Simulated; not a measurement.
# FH4IN2Zr: single points with varied inputs

Aim: run FH4IN2Zr under a spread of inputs, and see what each costs and gives.

Program: an electronic-structure code, Gaussian basis. Level of theory: the settings change from run to run. These are calculated values, not measurements.

## Step 1: The molecule

The geometry comes from an earlier relaxation with PBE0-D4 in a triple-zeta def2 set; it is a stationary point, not always the lowest conformer. Zr, I take a core potential in def2 sets; no spin-orbit term is included.

SMILES `[NH2][Zr]([NH2])([F])[I]`, 9 atoms, charge 0, spin multiplicity 1.

Atoms are counted from 1 here; the program's logs count them from 0.

Bond lengths: N1–Zr2 2.009 Å, N1–H6 1.012 Å, N1–H7 1.012 Å, Zr2–N3 2.014 Å, Zr2–F4 1.904 Å, Zr2–I5 2.757 Å, N3–H8 1.010 Å, N3–H9 1.012 Å. Angles: Zr2–N1–H6 126.6°, Zr2–N1–H7 124.2°, H6–N1–H7 108.8°, N1–Zr2–N3 106.5°, N1–Zr2–F4 111.3°, N1–Zr2–I5 109.5°, N3–Zr2–F4 109.5°, N3–Zr2–I5 108.2°, F4–Zr2–I5 111.7°, Zr2–N3–H8 127.0°, Zr2–N3–H9 124.2°, H8–N3–H9 108.9°.

## Step 2: wPBEh/def2-TZVPD

in.yaml

```yaml
crystal:
  periodic: [false, false, false]
  atoms:
    - {symbol: N, position_ang: [0.857896, 1.462047, -0.194860]}
    - {symbol: Zr, position_ang: [-0.197809, -0.197801, -0.604370]}
    - {symbol: N, position_ang: [-0.246847, -1.277990, 1.094509]}
    - {symbol: F, position_ang: [0.627238, -1.218314, -1.983621]}
    - {symbol: I, position_ang: [-2.784264, 0.496189, -1.258789]}
    - {symbol: H, position_ang: [1.760597, 1.712901, -0.576340]}
    - {symbol: H, position_ang: [0.511197, 2.235289, 0.359084]}
    - {symbol: H, position_ang: [0.062883, -0.984284, 2.010179]}
    - {symbol: H, position_ang: [-0.590882, -2.228038, 1.154218]}
basis:
  gaussian: {orbitals: def2-TZVPD}
hamiltonian: {xc: {name: wPBEh}}
output: {forces: true}
```

Run with:

```console
dft run in.yaml --threads 2 --pin off --events-out ev --progress --plain --max-ram 32768MiB --backend cpu
```

The program printed:

```text
Functional definition: wPBEh
  name "wPBEh"
  cite "Heyd, Scuseria & Ernzerhof, J. Chem. Phys. 118, 8207 (2003) doi:10.1063/1.1564060"
  cite "Krukau, Vydrov, Izmaylov & Scuseria, J. Chem. Phys. 125, 224106 (2006) doi:10.1063/1.2404663"
  cite "Heyd & Scuseria, J. Chem. Phys. 120, 7274 (2004) doi:10.1063/1.1668634"
  cite "Ernzerhof & Perdew, J. Chem. Phys. 109, 3313 (1998) doi:10.1063/1.476928"
  cite "Perdew, Burke & Ernzerhof, Phys. Rev. Lett. 77, 3865 (1996) doi:10.1103/PhysRevLett.77.3865"
  parent pbe
  parameter a = 0.25
  parameter omega = 0.11/bohr
  exchange = wpbe_x - a*pbe_x_sr(omega) + a*exact_x_sr(omega)
  correlation = pbe_c
1617 factors; their error is unknown
155 factors; integrals over basis functions are off by at most 4.8e-5 eV
mean field evaluation 1: about -15129.4196 eV, gradient 9.9e1 eV
mean field evaluation 2: about -15044.3914 eV, gradient 2.1e2 eV
mean field evaluation 4: about -15146.0039 eV, gradient 2.0e1 eV
mean field evaluation 8: about -15147.0497 eV, gradient 1.4e-1 eV
mean field evaluation 16: about -15147.3141 eV, gradient 2.1e-3 eV
mean field -15147.31405253 eV, -556.6535242121 hartree, gradient 2.4e-5 eV, S^2 0.000000; 0 other end points of the search recorded, 0 dependent functions left out
the calculation of the forces begins
reference -15147.31412036 eV, -556.6535267048 hartree; 32, 32 occupied and 217, 217 virtual orbitals, 1617 factors
Total energy: -15147.31412036 eV, -556.6535267048 hartree
Atom 0 at     0.857896     1.462047    -0.194860 Å, force     0.044263     0.065156     0.016352 eV/Å
Atom 1 at    -0.197809    -0.197801    -0.604370 Å, force    -0.072337     0.033524     0.001400 eV/Å
Atom 2 at    -0.246847    -1.277990     1.094509 Å, force     0.001755    -0.042583     0.070296 eV/Å
Atom 3 at     0.627238    -1.218314    -1.983621 Å, force     0.064059    -0.075416    -0.102623 eV/Å
Atom 4 at    -2.784264     0.496189    -1.258789 Å, force    -0.061895     0.014952    -0.021252 eV/Å
Atom 5 at     1.760597     1.712901    -0.576340 Å, force     0.013406     0.010342     0.000821 eV/Å
Atom 6 at     0.511197     2.235289     0.359084 Å, force     0.006856     0.013658     0.005895 eV/Å
Atom 7 at     0.062883    -0.984284     2.010179 Å, force     0.004079    -0.007527     0.018537 eV/Å
Atom 8 at    -0.590882    -2.228038     1.154218 Å, force    -0.000186    -0.012107     0.010575 eV/Å
Dipole moment:     0.459342     0.134774     0.535524 e Å
```

It took 27 s on 2 threads, shared host; peak memory 0.89 GiB.

Largest force 0.143 eV/Å, dipole 3.45 D.

## Step 3: CAM-B3LYP/def2-SVP

Options: coordinates scaled by 1.05, a point charge of -1.00 e beside it.

in.yaml

```yaml
crystal:
  periodic: [false, false, false]
  atoms:
    - {symbol: N, position_ang: [0.900790, 1.535149, -0.204602]}
    - {symbol: Zr, position_ang: [-0.207699, -0.207691, -0.634589]}
    - {symbol: N, position_ang: [-0.259189, -1.341890, 1.149234]}
    - {symbol: F, position_ang: [0.658600, -1.279229, -2.082802]}
    - {symbol: I, position_ang: [-2.923477, 0.520998, -1.321729]}
    - {symbol: H, position_ang: [1.848627, 1.798546, -0.605157]}
    - {symbol: H, position_ang: [0.536757, 2.347054, 0.377039]}
    - {symbol: H, position_ang: [0.066027, -1.033498, 2.110688]}
    - {symbol: H, position_ang: [-0.620426, -2.339440, 1.211929]}
basis:
  gaussian: {orbitals: def2-SVP, point_charges: [{charge: -1.00, position_ang: [5.173, 0.584, 0.900]}]}
hamiltonian: {xc: {name: CAM-B3LYP}}
```

Same command.

The program printed:

```text
Functional definition: CAM-B3LYP
  name "CAM-B3LYP"
  cite "Yanai, Tew & Handy, Chem. Phys. Lett. 393, 51 (2004) doi:10.1016/j.cplett.2004.06.011"
  cite "Iikura, Tsuneda, Yanai & Hirao, J. Chem. Phys. 115, 3540 (2001) doi:10.1063/1.1383587"
  cite "Becke, Phys. Rev. A 38, 3098 (1988) doi:10.1103/PhysRevA.38.3098"
  cite "Lee, Yang & Parr, Phys. Rev. B 37, 785 (1988) doi:10.1103/PhysRevB.37.785"
  cite "Vosko, Wilk & Nusair, Can. J. Phys. 58, 1200 (1980) doi:10.1139/p80-159"
  parameter alpha = 0.19
  parameter beta = 0.46
  parameter omega = 0.33/bohr
  parameter ac = 0.81
  # Exact exchange under (alpha + beta erf(omega r))/r, Becke's under what is left of 1/r.
  exchange = (1 - alpha - beta)*b88_x + beta*b88_x_sr(omega) + alpha*exact_x + beta*exact_x_lr(omega)
  correlation = (1 - ac)*vwn5_c + ac*lyp_c
1284 factors; integrals over basis functions are off by at most 1.1e-3 eV
330 factors; integrals over basis functions are off by at most 1.0e-5 eV
mean field evaluation 1: about -15128.5218 eV, gradient 8.0e1 eV
mean field evaluation 2: about -15074.2981 eV, gradient 1.8e2 eV
mean field evaluation 4: about -15141.8703 eV, gradient 5.4e0 eV
mean field evaluation 8: about -15142.0623 eV, gradient 7.0e-1 eV
mean field evaluation 16: about -15142.0638 eV, gradient 6.5e-4 eV
mean field -15142.06382687 eV, -556.4605819781 hartree, gradient 6.7e-5 eV, S^2 0.000000; 0 other end points of the search recorded, 0 dependent functions left out
reference -15142.06399546 eV, -556.4605881735 hartree; 32, 32 occupied and 87, 87 virtual orbitals, 1284 factors
Total energy: -15142.06399546 eV, -556.4605881735 hartree
```

It took 7 s on 2 threads, shared host.

## Step 4: wB97/x2c-TZVPPall

This run has atoms shaken by 0.08 Å, a grid of angular degree 11, the search for lower states set to full.

in.yaml

```yaml
crystal:
  periodic: [false, false, false]
  atoms:
    - {symbol: N, position_ang: [0.868849, 1.317408, -0.155811]}
    - {symbol: Zr, position_ang: [-0.129478, -0.261742, -0.591113]}
    - {symbol: N, position_ang: [-0.205812, -1.321323, 1.190720]}
    - {symbol: F, position_ang: [0.684744, -1.293139, -1.915929]}
    - {symbol: I, position_ang: [-2.824325, 0.600383, -1.272886]}
    - {symbol: H, position_ang: [1.814147, 1.717950, -0.506662]}
    - {symbol: H, position_ang: [0.426972, 2.161351, 0.471052]}
    - {symbol: H, position_ang: [0.077660, -0.994404, 2.020098]}
    - {symbol: H, position_ang: [-0.557243, -2.138904, 1.042622]}
basis:
  gaussian: {orbitals: x2c-TZVPPall, final_grid: {core_spheres: 5, valence_spheres: 4, degree: 11}}
hamiltonian: {xc: {name: wB97}}
scf: {lower_state_search: full}
output: {forces: true}
```

The command is unchanged.

The program printed:

```text
Functional definition: wB97
  name "wB97"
  cite "Chai & Head-Gordon, J. Chem. Phys. 128, 084106 (2008) doi:10.1063/1.2834918"
  cite "Becke, J. Chem. Phys. 107, 8554 (1997) doi:10.1063/1.475007"
  parameter omega = 0.4/bohr
  parameter cx1 = 1.13116
  parameter cx2 = -2.74915
  parameter cx3 = 12.0900
  parameter cx4 = -5.71642
  parameter css1 = -2.55352
  parameter css2 = 11.8926
  parameter css3 = -26.9452
  parameter css4 = 17.0927
  parameter cos1 = 3.99051
  parameter cos2 = -17.0066
  parameter cos3 = 1.07292
  parameter cos4 = 8.88211
  # The coefficients of nought are those of the uniform gas.
  exchange = spin_sum(e_x_unif_sr(omega)*poly(b97_u_x, 1, cx1, cx2, cx3, cx4)) + exact_x_lr(omega)
  correlation = spin_sum(e_c_pw_same_spin*poly(b97_u_same, 1, css1, css2, css3, css4))
      + integral(e_c_pw_opposite_spin*poly(b97_u_opposite, 1, cos1, cos2, cos3, cos4))
1732 factors; their error is unknown
461 factors; integrals over basis functions are off by at most 2.5e-5 eV
mean field evaluation 1: about -297335.3366 eV, gradient 8.3e1 eV
mean field evaluation 2: about -297327.0076 eV, gradient 1.1e2 eV
mean field evaluation 4: about -297347.8266 eV, gradient 4.1e0 eV
mean field evaluation 8: about -297347.8508 eV, gradient 1.1e0 eV
mean field evaluation 16: about -297347.8367 eV, gradient 1.0e-3 eV
mean field evaluation 32: about -297347.5903 eV, gradient 1.2e1 eV
mean field evaluation 64: about -297347.8366 eV, gradient 2.5e-1 eV
mean field evaluation 96: about -297347.8367 eV, gradient 8.0e-5 eV
mean field -297347.83669346 eV, -10927.3314488822 hartree, gradient 2.6e-5 eV, S^2 0.000000; 3 other end points of the search recorded, 0 dependent functions left out
the calculation of the forces begins
reference -297347.83667357 eV, -10927.3314481509 hartree; 60, 60 occupied and 228, 228 virtual orbitals, 1732 factors
Total energy: -297347.83667357 eV, -10927.3314481509 hartree
Relativity: scalar
Atom 0 at     0.868849     1.317408    -0.155811 Å, force     2.068807     5.630835     1.540418 eV/Å
Atom 1 at    -0.129478    -0.261742    -0.591113 Å, force    -2.685705    -0.912224     1.103554 eV/Å
Atom 2 at    -0.205812    -1.321323     1.190720 Å, force     1.548096     6.056796    -4.751788 eV/Å
Atom 3 at     0.684744    -1.293139    -1.915929 Å, force     0.620540    -0.579652    -0.819863 eV/Å
Atom 4 at    -2.824325     0.600383    -1.272886 Å, force     0.920015    -0.308123     0.205428 eV/Å
Atom 5 at     1.814147     1.717950    -0.506662 Å, force    -2.275635    -1.086906     0.812307 eV/Å
Atom 6 at     0.426972     2.161351     0.471052 Å, force     1.384882    -2.897659    -2.077238 eV/Å
Atom 7 at     0.077660    -0.994404     2.020098 Å, force     1.001071     0.671427     3.917549 eV/Å
Atom 8 at    -0.557243    -2.138904     1.042622 Å, force    -2.582071    -6.574493     0.069633 eV/Å
Dipole moment:     0.713985     0.205142     0.449795 e Å
```

It took 60 s on 2 threads, shared host; peak memory 1.3 GiB.

Largest force 7.852 eV/Å, dipole 4.17 D.

## Step 5: RPBE/def2-SVPD

This run has coordinates scaled by 1.12, D4 dispersion, the search for lower states set to full.

in.yaml

```yaml
crystal:
  periodic: [false, false, false]
  atoms:
    - {symbol: N, position_ang: [0.960843, 1.637493, -0.218243]}
    - {symbol: Zr, position_ang: [-0.221546, -0.221537, -0.676895]}
    - {symbol: N, position_ang: [-0.276469, -1.431349, 1.225850]}
    - {symbol: F, position_ang: [0.702507, -1.364511, -2.221656]}
    - {symbol: I, position_ang: [-3.118375, 0.555732, -1.409844]}
    - {symbol: H, position_ang: [1.971869, 1.918449, -0.645501]}
    - {symbol: H, position_ang: [0.572541, 2.503524, 0.402175]}
    - {symbol: H, position_ang: [0.070429, -1.102398, 2.251401]}
    - {symbol: H, position_ang: [-0.661788, -2.495403, 1.292724]}
basis:
  gaussian: {orbitals: def2-SVPD}
hamiltonian: {xc: {name: RPBE}, dispersion: d4}
scf: {lower_state_search: full}
output: {forces: true}
```

Same command.

The program printed:

```text
Functional definition: RPBE
  name "RPBE"
  cite "Hammer, Hansen & Nørskov, Phys. Rev. B 59, 7413 (1999) doi:10.1103/PhysRevB.59.7413"
  cite "Perdew, Burke & Ernzerhof, Phys. Rev. Lett. 77, 3865 (1996) doi:10.1103/PhysRevLett.77.3865"
  parameter kappa = 0.804
  parameter beta = 0.06672455060314922
  exchange = rpbe_x(kappa = kappa, mu = beta*pi^2/3)
  correlation = pbe_c(beta = beta)
1450 factors; their error is unknown
mean field evaluation 1: about -15126.5631 eV, gradient 9.5e1 eV
mean field evaluation 2: about -14767.7900 eV, gradient 3.5e2 eV
mean field evaluation 4: about -15133.4215 eV, gradient 7.4e1 eV
mean field evaluation 8: about -15146.3035 eV, gradient 1.0e0 eV
mean field evaluation 16: about -15146.2621 eV, gradient 7.2e-4 eV
mean field evaluation 32: about -15097.3240 eV, gradient 7.2e1 eV
mean field evaluation 64: about -15146.3040 eV, gradient 2.7e-1 eV
mean field evaluation 96: about -15146.2621 eV, gradient 1.5e-4 eV
mean field -15146.26206361 eV, -556.6148643326 hartree, gradient 2.4e-5 eV, S^2 0.000000; 3 other end points of the search recorded, 0 dependent functions left out
the calculation of the forces begins
reference -15146.26213960 eV, -556.6148671252 hartree; 32, 32 occupied and 132, 132 virtual orbitals, 1450 factors
Total energy: -15146.76041709 eV, -556.6331784852 hartree
Atom 0 at     0.960843     1.637493    -0.218243 Å, force     0.070169     0.599022    -0.039272 eV/Å
Atom 1 at    -0.221546    -0.221537    -0.676895 Å, force     1.378817    -0.292220     0.624284 eV/Å
Atom 2 at    -0.276469    -1.431349     1.225850 Å, force    -0.077108    -0.364983     0.429083 eV/Å
Atom 3 at     0.702507    -1.364511    -2.221656 Å, force    -1.364623     1.658173     2.224263 eV/Å
Atom 4 at    -3.118375     0.555732    -1.409844 Å, force     1.652347    -0.446511     0.433532 eV/Å
Atom 5 at     1.971869     1.918449    -0.645501 Å, force    -2.933548    -0.769831     1.234471 eV/Å
Atom 6 at     0.572541     2.503524     0.402175 Å, force     1.160647    -2.453540    -1.818059 eV/Å
Atom 7 at     0.070429    -1.102398     2.251401 Å, force    -1.017738    -0.994745    -2.953891 eV/Å
Atom 8 at    -0.661788    -2.495403     1.292724 Å, force     1.131036     3.064635    -0.134411 eV/Å
Dipole moment:     0.452936     0.186548     0.636212 e Å
```

Wall time 22 s (2 threads, shared host).

Largest force 3.279 eV/Å, dipole 3.86 D.

## Step 6: wPBEh/x2c-TZVPPall

Set apart from the defaults: multiplicity 3.

in.yaml

```yaml
crystal:
  periodic: [false, false, false]
  atoms:
    - {symbol: N, position_ang: [0.857896, 1.462047, -0.194860]}
    - {symbol: Zr, position_ang: [-0.197809, -0.197801, -0.604370]}
    - {symbol: N, position_ang: [-0.246847, -1.277990, 1.094509]}
    - {symbol: F, position_ang: [0.627238, -1.218314, -1.983621]}
    - {symbol: I, position_ang: [-2.784264, 0.496189, -1.258789]}
    - {symbol: H, position_ang: [1.760597, 1.712901, -0.576340]}
    - {symbol: H, position_ang: [0.511197, 2.235289, 0.359084]}
    - {symbol: H, position_ang: [0.062883, -0.984284, 2.010179]}
    - {symbol: H, position_ang: [-0.590882, -2.228038, 1.154218]}
basis:
  gaussian: {orbitals: x2c-TZVPPall}
magnetization: {spin_polarized: true, initial_magnetization: 2}
hamiltonian: {xc: {name: wPBEh}}
```

The command is unchanged.

The program printed:

```text
Functional definition: wPBEh
  name "wPBEh"
  cite "Heyd, Scuseria & Ernzerhof, J. Chem. Phys. 118, 8207 (2003) doi:10.1063/1.1564060"
  cite "Krukau, Vydrov, Izmaylov & Scuseria, J. Chem. Phys. 125, 224106 (2006) doi:10.1063/1.2404663"
  cite "Heyd & Scuseria, J. Chem. Phys. 120, 7274 (2004) doi:10.1063/1.1668634"
  cite "Ernzerhof & Perdew, J. Chem. Phys. 109, 3313 (1998) doi:10.1063/1.476928"
  cite "Perdew, Burke & Ernzerhof, Phys. Rev. Lett. 77, 3865 (1996) doi:10.1103/PhysRevLett.77.3865"
  parent pbe
  parameter a = 0.25
  parameter omega = 0.11/bohr
  exchange = wpbe_x - a*pbe_x_sr(omega) + a*exact_x_sr(omega)
  correlation = pbe_c
1932 factors; their error is unknown
119 factors; integrals over basis functions are off by at most 1.3e-6 eV
mean field evaluation 1: about -297270.2908 eV, gradient 7.4e1 eV
mean field evaluation 2: about -297124.2852 eV, gradient 1.6e2 eV
mean field evaluation 4: about -297285.7642 eV, gradient 3.5e1 eV
mean field evaluation 8: about -297292.6862 eV, gradient 3.0e0 eV
mean field evaluation 16: about -297292.7688 eV, gradient 2.0e-1 eV
mean field evaluation 32: about -297293.2979 eV, gradient 1.2e-3 eV
mean field evaluation 64: about -297293.2883 eV, gradient 8.3e-1 eV
mean field evaluation 96: about -297293.2163 eV, gradient 1.3e0 eV
mean field -297293.29790906 eV, -10925.3271855231 hartree, gradient 8.9e-6 eV, S^2 2.010454; 10 other end points of the search recorded, 0 dependent functions left out
reference -297293.29798507 eV, -10925.3271883164 hartree; 61, 59 occupied and 227, 229 virtual orbitals, 1932 factors
Total energy: -297293.29798507 eV, -10925.3271883164 hartree
Relativity: scalar
```

It took 7.1 min on 2 threads, shared host; peak memory 2.9 GiB.

⟨S²⟩ 2.010.

## Step 7: wB97/def2-mTZVP

This run has atoms shaken by 0.15 Å.

in.yaml

```yaml
crystal:
  periodic: [false, false, false]
  atoms:
    - {symbol: N, position_ang: [0.883616, 1.473241, -0.278308]}
    - {symbol: Zr, position_ang: [-0.084878, 0.123957, -0.823247]}
    - {symbol: N, position_ang: [-0.185427, -1.228487, 1.259526]}
    - {symbol: F, position_ang: [0.698768, -1.138773, -1.620738]}
    - {symbol: I, position_ang: [-2.759549, 0.429866, -1.092843]}
    - {symbol: H, position_ang: [1.812338, 1.557065, -0.803198]}
    - {symbol: H, position_ang: [0.496335, 2.207131, 0.330316]}
    - {symbol: H, position_ang: [0.127239, -0.730784, 2.064419]}
    - {symbol: H, position_ang: [-0.701947, -2.353744, 1.122148]}
basis:
  gaussian: {orbitals: def2-mTZVP}
hamiltonian: {xc: {name: wB97}}
```

Launched as before.

The program printed:

```text
Functional definition: wB97
  name "wB97"
  cite "Chai & Head-Gordon, J. Chem. Phys. 128, 084106 (2008) doi:10.1063/1.2834918"
  cite "Becke, J. Chem. Phys. 107, 8554 (1997) doi:10.1063/1.475007"
  parameter omega = 0.4/bohr
  parameter cx1 = 1.13116
  parameter cx2 = -2.74915
  parameter cx3 = 12.0900
  parameter cx4 = -5.71642
  parameter css1 = -2.55352
  parameter css2 = 11.8926
  parameter css3 = -26.9452
  parameter css4 = 17.0927
  parameter cos1 = 3.99051
  parameter cos2 = -17.0066
  parameter cos3 = 1.07292
  parameter cos4 = 8.88211
  # The coefficients of nought are those of the uniform gas.
  exchange = spin_sum(e_x_unif_sr(omega)*poly(b97_u_x, 1, cx1, cx2, cx3, cx4)) + exact_x_lr(omega)
  correlation = spin_sum(e_c_pw_same_spin*poly(b97_u_same, 1, css1, css2, css3, css4))
      + integral(e_c_pw_opposite_spin*poly(b97_u_opposite, 1, cos1, cos2, cos3, cos4))
1229 factors; their error is unknown
483 factors; integrals over basis functions are off by at most 3.5e-5 eV
mean field evaluation 1: about -15131.4180 eV, gradient 8.2e1 eV
mean field evaluation 2: about -15115.5323 eV, gradient 1.2e2 eV
mean field evaluation 4: about -15143.8781 eV, gradient 6.0e0 eV
mean field evaluation 8: about -15143.9638 eV, gradient 3.3e-1 eV
mean field evaluation 16: about -15143.9477 eV, gradient 1.3e-3 eV
mean field -15143.94768719 eV, -556.5298125679 hartree, gradient 6.9e-5 eV, S^2 0.000000; 0 other end points of the search recorded, 0 dependent functions left out
reference -15143.94766951 eV, -556.5298119181 hartree; 32, 32 occupied and 106, 106 virtual orbitals, 1229 factors
Total energy: -15143.94766951 eV, -556.5298119181 hartree
```

Run time: 14 s. Hardware: 2 threads, shared host.

## Step 8: PBEsol/def2-TZVPP

Set apart from the defaults: charge +1, multiplicity 2, D4 dispersion.

in.yaml

```yaml
crystal:
  periodic: [false, false, false]
  atoms:
    - {symbol: N, position_ang: [0.857896, 1.462047, -0.194860]}
    - {symbol: Zr, position_ang: [-0.197809, -0.197801, -0.604370]}
    - {symbol: N, position_ang: [-0.246847, -1.277990, 1.094509]}
    - {symbol: F, position_ang: [0.627238, -1.218314, -1.983621]}
    - {symbol: I, position_ang: [-2.784264, 0.496189, -1.258789]}
    - {symbol: H, position_ang: [1.760597, 1.712901, -0.576340]}
    - {symbol: H, position_ang: [0.511197, 2.235289, 0.359084]}
    - {symbol: H, position_ang: [0.062883, -0.984284, 2.010179]}
    - {symbol: H, position_ang: [-0.590882, -2.228038, 1.154218]}
basis:
  gaussian: {orbitals: def2-TZVPP}
total_charge: 1
magnetization: {spin_polarized: true, initial_magnetization: 1}
hamiltonian: {xc: {name: PBEsol}, dispersion: d4}
output: {forces: true}
```

The command is unchanged.

The program printed:

```text
Functional definition: PBEsol
  name "PBEsol"
  cite "Perdew et al., Phys. Rev. Lett. 100, 136406 (2008) doi:10.1103/PhysRevLett.100.136406"
  cite "Perdew, Burke & Ernzerhof, Phys. Rev. Lett. 77, 3865 (1996) doi:10.1103/PhysRevLett.77.3865"
  parent pbesol
  exchange = pbesol_x
  correlation = pbesol_c
1381 factors; their error is unknown
mean field evaluation 1: about -15064.4132 eV, gradient 1.0e2 eV
mean field evaluation 2: about -14279.7727 eV, gradient 3.4e2 eV
mean field evaluation 4: about -15062.1194 eV, gradient 9.9e1 eV
mean field evaluation 8: about -15108.5195 eV, gradient 3.9e-1 eV
mean field evaluation 16: about -15108.6575 eV, gradient 7.9e-4 eV
mean field evaluation 32: about -15108.1693 eV, gradient 6.6e0 eV
mean field evaluation 64: about -15108.3411 eV, gradient 2.2e0 eV
mean field -15108.65754007 eV, -555.2329235818 hartree, gradient 7.1e-6 eV, S^2 0.755931; 6 other end points of the search recorded, 0 dependent functions left out
the calculation of the forces begins
reference -15108.65760246 eV, -555.2329258744 hartree; 32, 31 occupied and 223, 224 virtual orbitals, 1381 factors
Total energy: -15108.73528201 eV, -555.2357805454 hartree
Atom 0 at     0.857896     1.462047    -0.194860 Å, force    -0.368231    -0.432048    -0.152649 eV/Å
Atom 1 at    -0.197809    -0.197801    -0.604370 Å, force     0.665305    -0.380019    -1.528446 eV/Å
Atom 2 at    -0.246847    -1.277990     1.094509 Å, force    -0.177235     0.114735    -0.060577 eV/Å
Atom 3 at     0.627238    -1.218314    -1.983621 Å, force    -0.446014     0.475171     0.690861 eV/Å
Atom 4 at    -2.784264     0.496189    -1.258789 Å, force    -0.135255     0.088126     0.091682 eV/Å
Atom 5 at     1.760597     1.712901    -0.576340 Å, force     0.598816     0.167044    -0.255632 eV/Å
Atom 6 at     0.511197     2.235289     0.359084 Å, force    -0.144884     0.488372     0.434376 eV/Å
Atom 7 at     0.062883    -0.984284     2.010179 Å, force     0.016719     0.241757     0.736047 eV/Å
Atom 8 at    -0.590882    -2.228038     1.154218 Å, force    -0.009221    -0.763138     0.044337 eV/Å
Dipole moment:     0.538706     0.146857     0.898948 e Å
```

Wall time 70 s (2 threads, shared host); peak memory 0.85 GiB.

Largest force 1.710 eV/Å, ⟨S²⟩ 0.756.

(Part 1 of 2 ends here.)
